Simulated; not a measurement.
**MoS2: response to strain**

Aim: deform MoS2 (equal xx and yy strain of -2 %) and compute stress, forces and field gradients with LAPW, PAW and all-electron datasets made for the crystal.

Program: an electronic-structure code. Level of theory: DFT LDA, scalar-relativistic. These are calculated values, not measurements.

## Step 1: The system as given

Symmetry: P6_3/mmc, No. 194, hexagonal system. The conventional cell has a = 3.161 Å, b = 3.161 Å, c = 12.295 Å, α = 90.00°, β = 90.00°, γ = 120.00°. Mo (site symmetry -6m2) has 6 S at 2.37 Å as nearest neighbours. S (site symmetry 3m) is surrounded by 3 Mo at 2.37 Å.

As a file:

```xyz
6
Lattice="3.1610 0.0000 0.0000 -1.5805 2.7375 0.0000 0.0000 0.0000 12.2950" Properties=species:S:1:pos:R:3 pbc="T T T"
Mo    0.0000    1.8250    3.0737
Mo    1.5805    0.9125    9.2212
S     0.0000    1.8250    7.7151
S     1.5805    0.9125    1.5676
S     0.0000    1.8250   10.7274
S     1.5805    0.9125    4.5799
```

Atoms are numbered in the order of the input: Mo1, Mo2, S3, S4, S5, S6.

## Step 2: After the deformation

Space group P6_3/mmc before, P6_3/mmc after.

## Step 3: LAPW, all electrons

input.yaml reads:

```yaml
crystal:
  lattice:
    - [3.0977815696, 0.0, 0.0]
    - [-1.5488907848, 2.6827575346, 0.0]
    - [0.0, 0.0, 12.295]
  atoms:
    - { symbol: Mo, position: [0.3333333333, 0.6666666667, 0.25] }
    - { symbol: Mo, position: [0.6666666667, 0.3333333333, 0.75] }
    - { symbol: S, position: [0.3333333333, 0.6666666667, 0.6275] }
    - { symbol: S, position: [0.6666666667, 0.3333333333, 0.1275] }
    - { symbol: S, position: [0.3333333333, 0.6666666667, 0.8725] }
    - { symbol: S, position: [0.6666666667, 0.3333333333, 0.3725] }
kpoints:
  mp_grid: { grid: [10, 10, 3] }
  band_path:
    path:
      - [0.0, 0.0, 0.0]
      - [0.5, 0.0, 0.0]
      - [0.3333333333, 0.3333333333, 0.0]
      - [0.0, 0.0, 0.0]
      - [0.0, 0.0, 0.5]
      - [0.5, 0.0, 0.5]
      - [0.3333333333, 0.3333333333, 0.5]
      - [0.0, 0.0, 0.5]
      - [0.5, 0.0, 0.5]
    npoints: 5
scf:
  occupations: { method: fermi_dirac, width: 0.03 }
hamiltonian:
  xc: lda
  pseudopotentials: { kind: all_electron, lapw: { basis_error: 0.001 } }
output:
  forces: true
  stress: true
  eigenvalues: true
```

Run with:

```bash
$ dft run input.yaml --threads 2 --pin off --max-ram 8192MiB --backend cpu --events-out ev --progress --plain --runs-dir out
```

The log of the run (excerpt; [...] marks lines left out):

```text
LAPW: plane waves up to 8.559 Å⁻¹, error target 1.0e-3 eV per atom; small_component_spin mean_spin; S in spheres of 1.042 Å, 14 of its electrons in bands, Dirac shells []; Mo in spheres of 1.296 Å, 30 of its electrons in bands, Dirac shells []
[...]
Pseudopotentials: kind: all_electron
Pseudopotential: Mo, LAPW, valence charge 30, Koelling and Harmon's equation, gaussian nucleus
Pseudopotential: S, LAPW, valence charge 14, Koelling and Harmon's equation, gaussian nucleus
Functional definition: SPW92
[...]
Crystal: 6 atoms, lattice volume = 102.179 Å³
Basis set: ecut = 279.08145822769376 eV, 1095 PW (Γ), exchange–correlation at level 2
Bands: 70, of which v1, the nominal top of the filled ones, is band 58 counted from 1 (57 counted from 0)
Symmetry: 24 space group operations
Space group: P63/mmc (ITA 194), of the structure as read, at distance tolerance 4.7e-5 Å
k-points: 28 of 300
[...]
SCF iter   1: F=—  HF=-263458.837415 eV  |F-HF|=—  |Δ(HF+E_count)|=         —  Δρ=6.38e-2  dr2=4.95e0  ethr=4.27e-3  ⟨swp⟩=2.0  Hψ=13130  notcnv=0
[...]
the basis was enlarged: its passes take 2.4 MiB over the memory plan, 2 of 2 planned eigensolver slots
[...]
SCF iter  10: F=-263456.319481 eV  HF=-263456.319481 eV  |F-HF|=3.78e-9  |Δ(HF+E_count)|=   9.14e-9  Δρ=2.47e-6  dr2=7.01e-9  ethr=1.05e-10  ⟨swp⟩=3.0  Hψ=5560  notcnv=0
[...]
NSCF: frozen V_eff on 41 k-points
SCF converged after 10 iterations
Free energy (F): -263456.319481 eV
[...]
E sigma→0 (E₀):  -263456.319481 eV
Fermi energy:    13.326068 eV
[...]
--- Forces (eV/Å), atoms counted from 1 ---
  atom   1  Mo    -0.00000000    -0.00000000     0.00000000
  atom   2  Mo     0.00000000     0.00000000    -0.00000000
  atom   3  S     -0.00000000    -0.00000000    -1.25789326
  atom   4  S      0.00000000     0.00000000    -1.25789326
  atom   5  S      0.00000000    -0.00000000     1.25789326
  atom   6  S      0.00000000     0.00000000     1.25789326
[...]
--- Stress (GPa, compression-positive) ---
        6.675442       0.000000      -0.000000
        0.000000       6.675442      -0.000000
       -0.000000      -0.000000      10.862337
  P = ⅓ Tr σ = 8.0711 GPa (80.711 kbar)
--- Band table (eV; the first three rows and the last of 28) ---
[...]
```

It took 30 s on 2 threads of Intel Xeon Platinum 8488C (Sapphire Rapids), shared host; peak memory 0.66 GiB.

Read from it: pressure 8.07 GPa; gap 0.92 eV, indirect from Γ to K–Γ; largest force 1.258 eV/Å.

## Step 4: PAW with frozen cores

Changes to input.yaml since step 3:

```diff
@@ -14,14 +14,2 @@
   mp_grid: { grid: [10, 10, 3] }
-  band_path:
-    path:
-      - [0.0, 0.0, 0.0]
-      - [0.5, 0.0, 0.0]
-      - [0.3333333333, 0.3333333333, 0.0]
-      - [0.0, 0.0, 0.0]
-      - [0.0, 0.0, 0.5]
-      - [0.5, 0.0, 0.5]
-      - [0.3333333333, 0.3333333333, 0.5]
-      - [0.0, 0.0, 0.5]
-      - [0.5, 0.0, 0.5]
-    npoints: 5
 scf:
@@ -30,3 +18,3 @@
   xc: lda
-  pseudopotentials: { kind: all_electron, lapw: { basis_error: 0.001 } }
+  pseudopotentials: { kind: paw }
 output:
@@ -35 +23,2 @@
   eigenvalues: true
+  efg: { contact_densities: true }
```

Run with:

```bash
$ dft run input.yaml --threads 2 --pin off --max-ram 8192MiB --backend cpu --events-out ev --progress --plain --runs-dir out
```

The log of the run:

```text
Mo: output.efg is read without spin–orbit coupling, which moves field gradients at and beside such atoms by some per cent and up to a factor of two; PAW files take it under magnetization.noncollinear and magnetization.spin_orbit
Engine: dft
Pseudopotentials: kind: paw
Pseudopotential: Mo, paw, valence charge 14, recommended cutoff 420 eV (normal)
Pseudopotential: S, paw, valence charge 6, recommended cutoff 420 eV (normal)
[... 1 set-up line as earlier in the session ...]
  exchange = slater_x
  correlation = pw_c
Crystal: 6 atoms, lattice volume = 102.179 Å³
Basis set: ecut = 420 eV, 1997 PW (Γ)
Bands: 32, of which v1, the nominal top of the filled ones, is band 26 counted from 1 (25 counted from 0)
[... 2 set-up lines as earlier in the session ...]
k-points: 28 of 300
Non-local potential: Mo, projectors of the file, l = 0: 3, l = 1: 2, l = 2: 2, l = 3: 1
Non-local potential: S, projectors of the file, l = 0: 2, l = 1: 2, l = 2: 2
PAW form: soft (Blöchl's): semilocal exchange-correlation on the pseudo side does not see the compensation charge
PAW frozen core: Mo, regenerated for the run's functional, and the local potential with it (the file was generated under x = pbe(κ = 0.804, μ = 0.2195149727645171), c = pbe(β = 0.06672455060314922))
PAW frozen core: S, regenerated for the run's functional, and the local potential with it (the file was generated under x = pbe(κ = 0.804, μ = 0.2195149727645171), c = pbe(β = 0.06672455060314922))
PAW one-centre angular grid: Mo, 590 points (default); XC on 64 Gauss nodes
PAW one-centre angular grid: S, 110 points (default); XC on 64 Gauss nodes
Initial density: superposition of atomic densities (neutral atoms: chi_scale 0, normalization atom), corrected by the library's trained network
Initial wavefunctions: pseudopotential atomic-orbital guess
Functional: x = slater, c = lda
SCF iter   1: F=—  HF=-13169.624610 eV  |F-HF|=—  |Δ(HF+E_count)|=         —  Δρ=8.21e-3  dr2=3.85e-2  ethr=1.77e-3  ⟨swp⟩=7.5  Hψ=4200  notcnv=0
preconditioner: auto → Resta (q_TF=auto, 2.438 Å⁻¹)  ε∞=8.3  [insulator: Δε(μ)=0.913 eV  Ē_g=8.153 eV  σ=0.030 eV  W_gap=1.00  n_scr=26 (ndim 8)  ℏωp=22.0 eV  f_vac=0.019  D(μ)=0.00/eV (n_scr^D=0)  ε∞_Penn≈8.3]
SCF iter   2: F=—  HF=-13169.622743 eV  |F-HF|=—  |Δ(HF+E_count)|=   1.87e-3  Δρ=4.38e-3  dr2=6.50e-3  ethr=7.41e-5  ⟨swp⟩=2.3  Hψ=1588  notcnv=0  defer=36
SCF iter   3: F=—  HF=-13169.622798 eV  |F-HF|=—  |Δ(HF+E_count)|=   5.49e-5  Δρ=2.04e-3  dr2=1.81e-3  ethr=1.25e-5  ⟨swp⟩=1.7  Hψ=958  notcnv=0  defer=36
SCF iter   4: F=—  HF=-13169.622800 eV  |F-HF|=—  |Δ(HF+E_count)|=   2.21e-6  Δρ=1.96e-4  dr2=1.29e-4  ethr=3.49e-6  ⟨swp⟩=2.3  Hψ=1300  notcnv=0  defer=36
SCF iter   5: F=—  HF=-13169.622789 eV  |F-HF|=—  |Δ(HF+E_count)|=   1.10e-5  Δρ=5.02e-5  dr2=3.21e-6  ethr=2.49e-7  ⟨swp⟩=2.0  Hψ=1216  notcnv=0  defer=36
SCF iter   6: F=—  HF=-13169.622791 eV  |F-HF|=—  |Δ(HF+E_count)|=   2.31e-6  Δρ=1.35e-5  dr2=2.92e-7  ethr=6.18e-9  ⟨swp⟩=2.0  Hψ=1301  notcnv=0  defer=36
SCF iter   7: F=-13169.622792 eV  HF=-13169.622792 eV  |F-HF|=2.72e-9  |Δ(HF+E_count)|=   5.54e-8  Δρ=2.97e-6  dr2=1.25e-8  ethr=1.92e-10  ⟨swp⟩=8.8  Hψ=3593  notcnv=0
SCF 1 converged in 7 iterations: F = -13169.622792 eV  dr2 = 1.25e-8
SCF converged after 7 iterations
Free energy (F): -13169.622792 eV
Harris-Foulkes:  -13169.622792 eV  (|F-HF|=2.72e-9)
Internal energy: -13169.622792 eV  (E = F + TS)
E sigma→0 (E₀):  -13169.622792 eV
Fermi energy:    11.938695 eV
--- Per-component energies (eV) ---
  E_band       = -291.902205
  E_kinetic    = 1328.251927
  E_local      = -4106.252452  (includes V_loc(G=0)·N_el)
  E_nonlocal   = 413.617884
  E_hartree    = 1603.538641
  E_xc         = -756.857805
  E_vxc        = -817.322635  (∫ρ·V_xc dr)
  E_paw        = -8454.524468  (= ΣΔE_a)
  E_vpaw       = -317.279041  (= ΣTr[D̂ρ^β])
  E_aug_tail   = 0.000041  (compensation charges beyond the density's cutoff)
  E_ewald      = -3198.954982
  E_core_change = 1.558423  (= ΣΔE_core)
  E_smearing   = -0.000000  (= −TS)
  E_closure    = -0.000000  (closes the sum)
  Σ components = -13169.622792   (vs F -13169.622792, Δ=0.00e0)
--- Forces (eV/Å), atoms counted from 1 ---
  atom   1  Mo    -0.00000000    -0.00000000    -0.00000000
  atom   2  Mo    -0.00000000     0.00000000     0.00000000
  atom   3  S      0.00000000     0.00000000    -1.25192067
  atom   4  S      0.00000000    -0.00000000    -1.25192067
  atom   5  S     -0.00000000     0.00000000     1.25192067
  atom   6  S     -0.00000000    -0.00000000     1.25192067
  max |Σ_I F_I| component: 2.08e-17 eV/Å
--- Stress (GPa, compression-positive) ---
        6.606091       0.000000      -0.000000
        0.000000       6.606091      -0.000000
       -0.000000      -0.000000      10.797202
  P = ⅓ Tr σ = 8.0031 GPa (80.031 kbar)
--- PAW observables at the nuclei: V_zz in 10²¹ V/m², potentials from the cell's mean, atoms counted from 1 ---
  atom   1  Mo V_zz =    -8.994249   η = 0.0000   by run symmetry: allowed
            electrostatic potential = -6352.475626 V   contact ρ = 592715.200677 e/Å³
  atom   2  Mo V_zz =    -8.994249   η = 0.0000   by run symmetry: allowed
            electrostatic potential = -6352.475626 V   contact ρ = 592715.200677 e/Å³
  atom   3  S  V_zz =    -6.294877   η = 0.0000   by run symmetry: allowed
            electrostatic potential = -1637.751528 V   contact ρ = 19607.193094 e/Å³
  atom   4  S  V_zz =    -6.294877   η = 0.0000   by run symmetry: allowed
            electrostatic potential = -1637.751528 V   contact ρ = 19607.193094 e/Å³
  atom   5  S  V_zz =    -6.294877   η = 0.0000   by run symmetry: allowed
            electrostatic potential = -1637.751528 V   contact ρ = 19607.193094 e/Å³
  atom   6  S  V_zz =    -6.294877   η = 0.0000   by run symmetry: allowed
            electrostatic potential = -1637.751528 V   contact ρ = 19607.193094 e/Å³
--- Band table (eV; the first three rows and the last of 28) ---
  k-point 0: bands = ["-49.8858", "-49.8858", "-24.1843", "-24.1842", "-23.8683", "-23.8683", "-23.8683", "-23.8683", "-3.9479", "-3.7327", "-2.4440", "-2.0522", "4.1324", "5.0558", "7.7501", "7.7501", "7.7579", "7.7579", "7.8666", "9.0174", "9.0174", "9.0499", "9.0499", "10.1228", "10.1804", "11.5071", "13.7108", "13.7108", "13.7250", "13.7250", "14.0673", "14.0673"]
  k-point 1: bands = ["-49.8858", "-49.8858", "-24.1842", "-24.1842", "-23.8683", "-23.8683", "-23.8683", "-23.8683", "-3.9019", "-3.7958", "-2.3389", "-2.1446", "4.3255", "4.7746", "7.7520", "7.7520", "7.7559", "7.7559", "8.2988", "9.0255", "9.0255", "9.0418", "9.0418", "9.2053", "10.9065", "11.3606", "13.7123", "13.7123", "13.7190", "13.7190", "14.1060", "14.1060"]
  k-point 2: bands = ["-49.8805", "-49.8805", "-24.1739", "-24.1738", "-23.9195", "-23.9195", "-23.8797", "-23.8797", "-3.7775", "-3.5635", "-2.3757", "-2.0024", "4.3130", "5.2277", "7.4198", "7.4363", "7.4770", "7.9274", "7.9409", "8.4351", "8.7609", "8.7985", "9.2541", "10.1957", "10.3776", "11.2149", "13.5256", "13.5891", "13.6675", "13.8540", "13.8729", "13.9854"]
  k-point 27: bands = ["-49.8235", "-49.8235", "-24.2821", "-24.2821", "-24.1637", "-24.1637", "-24.0627", "-24.0627", "-1.4128", "-1.3976", "-1.3568", "-1.3423", "4.7733", "4.8347", "5.4163", "5.4920", "6.5465", "6.5715", "6.9295", "6.9882", "7.5920", "7.7593", "8.6117", "8.7802", "10.4458", "10.5213", "12.6294", "12.6613", "13.6498", "14.1107", "14.4757", "14.5668"]
```

It took 2.6 s on 2 threads of Intel Xeon Platinum 8488C (Sapphire Rapids), shared host; peak memory 0.47 GiB.

In short: pressure 8.00 GPa; gap on the k mesh 0.92 eV; largest force 1.252 eV/Å; Vzz Mo1 -8.99 (η = 0.00), S3 -6.29 (η = 0.00) (10²¹ V/m²).

[end of part 1 of 2]
